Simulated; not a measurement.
# ZnPt: a trial structure relaxed, part 2 of 2

Aim: relax ZnPt from this start, structure reported for this formula (P4/mmm, No. 123), and see where it ends.

DFT PBE, scalar-relativistic, plane waves, PAW. The steps go on from the part before.

## Step 4: Variant: occupations.method cold, occupations.width 0.2

input.yaml

```yaml
crystal:
  lattice:
    - [2.864, 0.0, 0.0]
    - [0.0, 2.864, 0.0]
    - [0.0, 0.0, 3.51]
  atoms:
    - { symbol: Zn, position: [0.5, 0.5, 0.5] }
    - { symbol: Pt, position: [0.0, 0.0, 0.0] }
basis:
  ecutwfc: 420
kpoints:
  mp_grid: { grid: [20, 20, 16] }
hamiltonian:
  xc: pbe
scf:
  occupations: { method: cold, width: 0.2 }
output:
  forces: true
  eigenvalues: true
  stress: true
relax:
  adjacent_minimum: "off"
  f_tol: 0.01
  max_steps: 80
  cell: { stress_tol: 0.05 }
```

The run is started by

```bash
dft run input.yaml --threads 1 --pin off --max-ram 2560MiB --backend cpu --events-out ev --progress --plain --runs-dir out
```

Standard output:

```text
Warning: RAYON_NUM_THREADS=1 ignored (pool sized by the plan → 1); use --threads N
The last accepted step is kept in <dir> (removed where the run ends without a failure and the disk answers)
Engine: dft, aarch64-unknown-linux-gnu
Pseudopotentials: kind: paw
Pseudopotential: Zn, paw, valence charge 12, recommended cutoff 420 eV (normal), Zn.paw
Pseudopotential: Pt, paw, valence charge 18, recommended cutoff 420 eV (normal), Pt.paw
Functional definition: PBE
  parameter kappa = 0.804
  parameter beta = 0.06672455060314922
  exchange = pbe_x(kappa = kappa, mu = beta*pi^2/3)
  correlation = pbe_c(beta = beta)
Crystal: 2 atoms, lattice volume = 28.791 Å³
Basis set: ecut = 420 eV, 559 PW (Γ), exchange–correlation on 40×40×48 points (8 copies of the dense FFT grid, shifted against one another)
Bands: 19, of which v1, the nominal top of the filled ones, is band 15 counted from 1 (14 counted from 0)
Symmetry: 16 space group operations
Space group: P4/mmm (ITA 123), of the structure as read, at distance tolerance 3.1e-5 Å
k-points: 594 of 6400
Non-local potential: Zn, projectors of the file, l = 0: 2, l = 1: 2, l = 2: 3, l = 3: 1
Non-local potential: Pt, projectors of the file, l = 0: 3, l = 1: 2, l = 2: 2, l = 3: 1
PAW form: soft (Blöchl's): semilocal exchange-correlation on the pseudo side does not see the compensation charge
PAW one-centre angular grid: Zn, 590 points (default); XC on 64 Gauss nodes
PAW one-centre angular grid: Pt, 590 points (default); XC on 64 Gauss nodes
Initial density: superposition of atomic densities (neutral atoms: chi_scale 0, normalization atom), corrected by the library's trained network
Initial wavefunctions: pseudopotential atomic-orbital guess
Functional: x = pbe(κ = 0.804, μ = 0.2195149727645171), c = pbe(β = 0.06672455060314922)
SCF iter   1: F=—  HF=-15843.162738 eV  |F-HF|=—  |Δ(HF+E_count)|=         —  Δρ=4.76e-3  dr2=5.25e-3  ethr=1.77e-3  ⟨swp⟩=4.8  Hψ=46668  notcnv=0
preconditioner: auto → none  [metal: Δε(μ)=0.019 eV  Ē_g=11.676 eV  σ=0.200 eV  W_gap=0.07  n_scr=6 (ndim 8)  ℏωp=32.5 eV  f_vac=0.000  D(μ)=0.42/eV (n_scr^D=0)  sad-step TF]
SCF iter   2: F=—  HF=-15843.163362 eV  |F-HF|=—  |Δ(HF+E_count)|=   6.24e-4  S|Δr|=    0.00e0  Δρ=2.77e-3  dr2=2.54e-3  ethr=1.75e-5  ⟨swp⟩=2.0  Hψ=18911  notcnv=0
SCF iter   3: F=—  HF=-15843.162851 eV  |F-HF|=—  |Δ(HF+E_count)|=   5.11e-4  S|Δr|=    0.00e0  Δρ=5.91e-4  dr2=5.30e-5  ethr=8.46e-6  ⟨swp⟩=2.1  Hψ=14906  notcnv=0
SCF iter   4: F=—  HF=-15843.162823 eV  |F-HF|=—  |Δ(HF+E_count)|=   2.75e-5  S|Δr|=    0.00e0  Δρ=2.65e-4  dr2=1.21e-5  ethr=1.77e-7  ⟨swp⟩=2.0  Hψ=17627  notcnv=0
SCF iter   5: F=—  HF=-15843.162818 eV  |F-HF|=—  |Δ(HF+E_count)|=   5.40e-6  S|Δr|=    0.00e0  Δρ=4.89e-5  dr2=3.57e-7  ethr=4.02e-8  ⟨swp⟩=2.0  Hψ=16403  notcnv=0
SCF iter   6: F=-15843.162818 eV  HF=-15843.162818 eV  |F-HF|=1.43e-9  |Δ(HF+E_count)|=   2.02e-7  S|Δr|=    0.00e0  Δρ=6.45e-6  dr2=6.76e-9  ethr=3.33e-10  ⟨swp⟩=5.2  Hψ=49385  notcnv=0
SCF 1 converged in 6 iterations: F = -15843.162818 eV  dr2 = 6.76e-9
relax step   1: F+E_penalty+E_count = -15843.16281814 eV  Δ(F+E_penalty+E_count) = +0.000e0 eV  max|allowed force component| = 1.571e-28 eV/Å  Δτ_max = 0.0000 Å  P = +2.494 GPa  Ω = 28.791 Å³  (6 SCF iters, dr2 threshold 1.00e-7 eV, accepted)
Crystal: 2 atoms, lattice volume = 29.389 Å³
Basis set: ecut = 420 eV, 575 PW (Γ), exchange–correlation on 40×40×48 points (8 copies of the dense FFT grid, shifted against one another)
Initial density: handed on by an earlier stage of this run
Initial wavefunctions: those handed on with the density
iter 1 solved again at ethr=7.19e-6 eV; its pass at ethr=3.10e-3 eV (dr2=2.16e-3 eV) is discarded
SCF iter   1: F=—  HF=-15843.165186 eV  |F-HF|=—  |Δ(HF+E_count)|=         —  Δρ=2.40e-3  dr2=2.44e-3  ethr=7.19e-6  ⟨swp⟩=1.2  Hψ=61156  notcnv=0
preconditioner: auto → none  [metal: Δε(μ)=0.009 eV  Ē_g=11.496 eV  σ=0.200 eV  W_gap=0.03  n_scr=6 (ndim 8)  ℏωp=32.1 eV  f_vac=0.000  D(μ)=0.43/eV (n_scr^D=0)]
SCF iter   2: F=—  HF=-15843.164668 eV  |F-HF|=—  |Δ(HF+E_count)|=   5.17e-4  S|Δr|=    0.00e0  Δρ=7.72e-4  dr2=1.46e-4  ethr=7.19e-6  ⟨swp⟩=2.0  Hψ=12842  notcnv=0
SCF iter   3: F=—  HF=-15843.164618 eV  |F-HF|=—  |Δ(HF+E_count)|=   5.00e-5  S|Δr|=    0.00e0  Δρ=1.90e-4  dr2=7.80e-6  ethr=4.87e-7  ⟨swp⟩=2.1  Hψ=18129  notcnv=0
SCF iter   4: F=—  HF=-15843.164618 eV  |F-HF|=—  |Δ(HF+E_count)|=   4.94e-7  S|Δr|=    0.00e0  Δρ=8.20e-5  dr2=1.02e-6  ethr=2.60e-8  ⟨swp⟩=2.1  Hψ=17618  notcnv=0
SCF iter   5: F=-15843.164618 eV  HF=-15843.164618 eV  |F-HF|=8.80e-9  |Δ(HF+E_count)|=   3.65e-7  S|Δr|=    0.00e0  Δρ=1.56e-5  dr2=2.19e-8  ethr=6.67e-10  ⟨swp⟩=5.8  Hψ=51560  notcnv=0
SCF 2 converged in 5 iterations: F = -15843.164618 eV  dr2 = 2.19e-8
relax step   2: F+E_penalty+E_count = -15843.16461762 eV  Δ(F+E_penalty+E_count) = -1.799e-3 eV  max|allowed force component| = 5.916e-30 eV/Å  Δτ_max = 0.0000 Å  P = -1.187 GPa  Ω = 29.389 Å³  energy of the carried Pulay correction = -4.744e-4 eV  (5 SCF iters, dr2 threshold 2.00e-7 eV, accepted)
Crystal: 2 atoms, lattice volume = 29.194 Å³
iter 1 solved again at ethr=8.54e-7 eV; its pass at ethr=3.10e-3 eV (dr2=2.56e-4 eV) is discarded
SCF iter   1: F=—  HF=-15843.165631 eV  |F-HF|=—  |Δ(HF+E_count)|=         —  Δρ=8.09e-4  dr2=2.64e-4  ethr=8.54e-7  ⟨swp⟩=2.0  Hψ=58921  notcnv=0
preconditioner: auto → none  [metal: Δε(μ)=0.002 eV  Ē_g=11.556 eV  σ=0.200 eV  W_gap=0.01  n_scr=6 (ndim 8)  ℏωp=32.2 eV  f_vac=0.000  D(μ)=0.43/eV (n_scr^D=0)]
SCF iter   2: F=—  HF=-15843.165578 eV  |F-HF|=—  |Δ(HF+E_count)|=   5.24e-5  S|Δr|=    0.00e0  Δρ=2.60e-4  dr2=1.46e-5  ethr=8.54e-7  ⟨swp⟩=2.0  Hψ=13035  notcnv=0
SCF iter   3: F=—  HF=-15843.165555 eV  |F-HF|=—  |Δ(HF+E_count)|=   2.32e-5  S|Δr|=    0.00e0  Δρ=6.64e-5  dr2=1.17e-6  ethr=4.87e-8  ⟨swp⟩=2.1  Hψ=19223  notcnv=0
SCF iter   4: F=-15843.165555 eV  HF=-15843.165555 eV  |F-HF|=9.58e-8  |Δ(HF+E_count)|=   1.40e-7  S|Δr|=    0.00e0  Δρ=2.31e-5  dr2=7.89e-8  ethr=6.67e-10  ⟨swp⟩=5.2  Hψ=50726  notcnv=0
SCF 3 converged in 4 iterations: F = -15843.165555 eV  dr2 = 7.89e-8
relax step   3: F+E_penalty+E_count = -15843.16555487 eV  Δ(F+E_penalty+E_count) = -9.372e-4 eV  max|allowed force component| = 7.889e-31 eV/Å  Δτ_max = 0.0000 Å  P = -0.029 GPa  Ω = 29.194 Å³  energy of the carried Pulay correction = -3.200e-4 eV  (4 SCF iters, dr2 threshold 2.00e-7 eV, accepted)
Crystal: 2 atoms, lattice volume = 29.188 Å³
iter 1 solved again at ethr=3.64e-9 eV; its pass at ethr=3.10e-3 eV (dr2=1.09e-6 eV) is discarded
SCF iter   1: F=—  HF=-15843.165579 eV  |F-HF|=—  |Δ(HF+E_count)|=         —  Δρ=5.61e-5  dr2=5.19e-7  ethr=3.64e-9  ⟨swp⟩=2.4  Hψ=59958  notcnv=0
preconditioner: auto → none  [metal: Δε(μ)=0.003 eV  Ē_g=11.557 eV  σ=0.200 eV  W_gap=0.01  n_scr=6 (ndim 8)  ℏωp=32.2 eV  f_vac=0.000  D(μ)=0.43/eV (n_scr^D=0)]
SCF iter   2: F=—  HF=-15843.165563 eV  |F-HF|=—  |Δ(HF+E_count)|=   1.55e-5  S|Δr|=    0.00e0  Δρ=2.25e-5  dr2=6.33e-8  ethr=1.73e-9  ⟨swp⟩=2.2  Hψ=16219  notcnv=0
SCF iter   3: F=—  HF=-15843.165563 eV  |F-HF|=—  |Δ(HF+E_count)|=   2.19e-9  S|Δr|=    0.00e0  Δρ=1.02e-5  dr2=1.21e-8  ethr=2.11e-10  ⟨swp⟩=2.0  Hψ=16418  notcnv=0
SCF iter   4: F=-15843.165563 eV  HF=-15843.165563 eV  |F-HF|=4.55e-11  |Δ(HF+E_count)|=   2.17e-9  S|Δr|=    0.00e0  Δρ=1.90e-6  dr2=3.35e-10  ethr=2.32e-11  ⟨swp⟩=4.0  Hψ=40049  notcnv=0
SCF 4 converged in 4 iterations: F = -15843.165563 eV  dr2 = 3.35e-10
relax step   4: F+E_penalty+E_count = -15843.16556310 eV  Δ(F+E_penalty+E_count) = -8.230e-6 eV  max|allowed force component| = 1.775e-30 eV/Å  Δτ_max = 0.0000 Å  P = +0.007 GPa  Ω = 29.188 Å³  energy of the carried Pulay correction = -3.154e-4 eV  (4 SCF iters, dr2 threshold 6.96e-9 eV, accepted)
Initial wavefunctions: pseudopotential atomic-orbital guess (no wavefunctions were taken with the density)
iter 1 solved again at ethr=3.18e-8 eV; its pass at ethr=3.10e-3 eV (dr2=9.55e-6 eV) is discarded
SCF iter   1: F=—  HF=-15843.165847 eV  |F-HF|=—  |Δ(HF+E_count)|=         —  Δρ=2.23e-4  dr2=3.74e-7  ethr=3.18e-8  ⟨swp⟩=3.0  Hψ=80736  notcnv=0
preconditioner: auto → none  [metal: Δε(μ)=0.004 eV  Ē_g=11.557 eV  σ=0.200 eV  W_gap=0.01  n_scr=6 (ndim 8)  ℏωp=32.2 eV  f_vac=0.000  D(μ)=0.43/eV (n_scr^D=0)]
SCF iter   2: F=—  HF=-15843.165865 eV  |F-HF|=—  |Δ(HF+E_count)|=   1.75e-5  S|Δr|=    0.00e0  Δρ=1.14e-4  dr2=1.85e-7  ethr=1.25e-9  ⟨swp⟩=2.0  Hψ=15293  notcnv=0
SCF iter   3: F=—  HF=-15843.165874 eV  |F-HF|=—  |Δ(HF+E_count)|=   9.41e-6  S|Δr|=    0.00e0  Δρ=2.59e-5  dr2=3.66e-8  ethr=6.18e-10  ⟨swp⟩=2.0  Hψ=15739  notcnv=0
SCF iter   4: F=—  HF=-15843.165874 eV  |F-HF|=—  |Δ(HF+E_count)|=   3.58e-7  S|Δr|=    0.00e0  Δρ=3.45e-6  dr2=2.07e-10  ethr=1.22e-10  ⟨swp⟩=2.0  Hψ=17027  notcnv=0
SCF iter   5: F=-15843.165874 eV  HF=-15843.165874 eV  |F-HF|=3.42e-10  |Δ(HF+E_count)|=   8.48e-9  S|Δr|=    0.00e0  Δρ=6.96e-7  dr2=8.80e-12  ethr=1.00e-12  ⟨swp⟩=5.1  Hψ=49390  notcnv=0
SCF 5 converged in 5 iterations: F = -15843.165874 eV  dr2 = 8.80e-12
relax step   5: F+E_penalty+E_count = -15843.16587432 eV  Δ(F+E_penalty+E_count) = -3.112e-4 eV  max|allowed force component| = 2.514e-30 eV/Å  Δτ_max = 0.0000 Å  P = +0.004 GPa  Ω = 29.188 Å³  stress off target by 2.55e-2 GPa  SCF on the basis re-selected at this cell (its energy is not comparable with the rows above)  (5 SCF iters)
basis re-selected at this cell: Δ(F+E_penalty+E_count) = -3.112e-4 eV, ΔP = -0.003 GPa vs the last step (what re-selecting the basis moved, of the pressure what is left beyond the Pulay correction that the steps carried, after the strain that the cell walked since its last selection, with what the two solves' SCF thresholds leave and, on support functions, any second-order correction that the steps lacked; it is no measure of the basis error at this ecutwfc). This SCF's stress stands 2.55e-2 GPa from its target on what of the cell is left free (relax.cell.stress_tol is 5.00e-2 GPa) and its largest allowed force component is 2.51e-30 eV/Å (relax.f_tol is 1.00e-2 eV/Å): within both
SCF converged after 5 iterations
Stability not checked: this state was not tested for a lower state beside it, because cold or Methfessel-Paxton smearing, or corrected tetrahedra, fill the levels in a way that the test cannot read (fill_not_monotonic; see scf.lower_state_search)
Free energy (F): -15843.165874 eV
Harris-Foulkes:  -15843.165874 eV  (|F-HF|=3.42e-10)
Internal energy: -15843.166580 eV  (E = F + TS)
E sigma→0 (E₀):  -15843.166110 eV
Entropy (-TS):   0.000706 eV (0.353 meV/atom)
Fermi energy:    17.619784 eV
--- Per-component energies (eV) ---
  E_band       = -94.423006
  E_kinetic    = 770.196674
  E_local      = -3030.445441  (includes V_loc(G=0)·N_el)
  E_nonlocal   = 812.542429
  E_hartree    = 1196.649802
  E_xc         = -399.988718
  E_vxc        = -356.187482  (∫ρ·V_xc dr)
  E_paw        = -11280.948421  (= ΣΔE_a)
  E_vpaw       = -683.828625  (= ΣTr[D̂ρ^β])
  E_aug_tail   = -0.000150  (compensation charges beyond the density's cutoff)
  E_ewald      = -3911.172755
  E_smearing   = 0.000706  (= −TS)
  E_closure    = -0.000000  (closes the sum)
  Σ components = -15843.165874   (vs F -15843.165874, Δ=0.00e0)
--- Forces (eV/Å), atoms counted from 1 ---
  atom   1  Zn     0.00000000     0.00000000     0.00000000
  atom   2  Pt     0.00000000     0.00000000     0.00000000
  max |Σ_I F_I| component: 7.59e-30 eV/Å
--- Stress (GPa, compression-positive) ---
       -0.007018      -0.000000       0.000000
       -0.000000      -0.007018      -0.000000
        0.000000      -0.000000       0.025506
  P = ⅓ Tr σ = 0.0038 GPa (0.038 kbar)
--- Band table (eV; the first three rows and the last of 594) ---
  k-point 0: bands = ["-80.5736", "-34.8075", "-34.7406", "-34.7406", "7.3859", "9.9929", "10.0323", "10.7520", "10.7520", "10.9671", "13.1236", "13.7065", "16.1263", "16.1263", "16.6784", "20.0925", "25.9417", "25.9417", "26.3616"]
  k-point 1: bands = ["-80.5736", "-34.8081", "-34.7406", "-34.7406", "7.4428", "10.0064", "10.0420", "10.7556", "10.7556", "10.9687", "13.1127", "13.6880", "16.0892", "16.0892", "16.6759", "19.7760", "26.0523", "26.0523", "26.7740"]
  k-point 2: bands = ["-80.5736", "-34.8098", "-34.7405", "-34.7405", "7.6121", "10.0450", "10.0699", "10.7659", "10.7659", "10.9734", "13.0815", "13.6269", "15.9854", "15.9854", "16.6686", "19.0180", "26.3759", "26.3759", "27.8226"]
  k-point 593: bands = ["-80.5605", "-34.8911", "-34.8911", "-34.7907", "10.3002", "10.4880", "10.4880", "11.0471", "11.2355", "12.0905", "12.6418", "12.6418", "16.3505", "17.7928", "20.3169", "22.7236", "22.7236", "23.1053", "24.5004"]
--- Relaxed structure (4 steps of the walk, 4 accepted, 1 SCFs on fresh bases) ---
  F+E_penalty+E_count = -15843.16587432 eV   max|allowed force component| = 2.514e-30 eV/Å   (the final SCF, on the basis selected at the relaxed cell)
  cell:  # Å, volume = 29.1880 Å³
    - [2.8776581918544295, -1.1248012803649419e-33, 3.239427687451032e-33]
    - [-1.1248012803649419e-33, 2.8776581918544295, 2.609538970446665e-33]
    - [3.8598278573417066e-33, 3.198143081797414e-33, 3.5247295483194088]
  atoms:
    - { symbol: Zn, position: [0.5, 0.5, 0.5000000000000001] }
    - { symbol: Pt, position: [-7.85906628126577e-34, 3.086493546851817e-36, 7.970588475661095e-37] }
```

It took 90 s on 1 thread of Arm Neoverse V1, shared host; peak memory 0.56 GiB.

| run | ending | energy change | pressure (GPa) | gap (eV) | force (eV/Å) | cycles | time |
| --- | --- | --- | --- | --- | --- | --- | --- |
| step 3 | converged | 0 | 0.0 | 0.00 | 0.00 | - | 96 s |
| variant | converged | 0.0 meV/atom (σ→0) | 0.0 | 0.00 | 0.00 | 24 | 90 s |

Changing the smearing leaves the energy as it was (0.0 meV/atom).

## Step 5: Results

This closing draws on all 2 parts. Changes of volume or cell count from the first structure of part 1.

Formation energies count from the elements, computed with the same settings in runs not shown here.

| quantity | value |
| --- | --- |
| cell | a = 2.878 Å, b = 2.878 Å, c = 3.524 Å, α = 90.00°, β = 90.00°, γ = 90.00° |
| space group | P4/mmm (No. 123) |
| volume | 14.59 Å³/atom |
| gap on the mesh | none (metal) |
| formation energy from the elements | -0.559 eV/atom |

In words: The space group stayed P4/mmm, and from the first guess the volume went from 14.40 to 14.59 Å³/atom. With -0.56 eV/atom it lies under the elements, which doesn't yet make it stable against other compounds of them. The runs treat Pt without spin-orbit coupling.
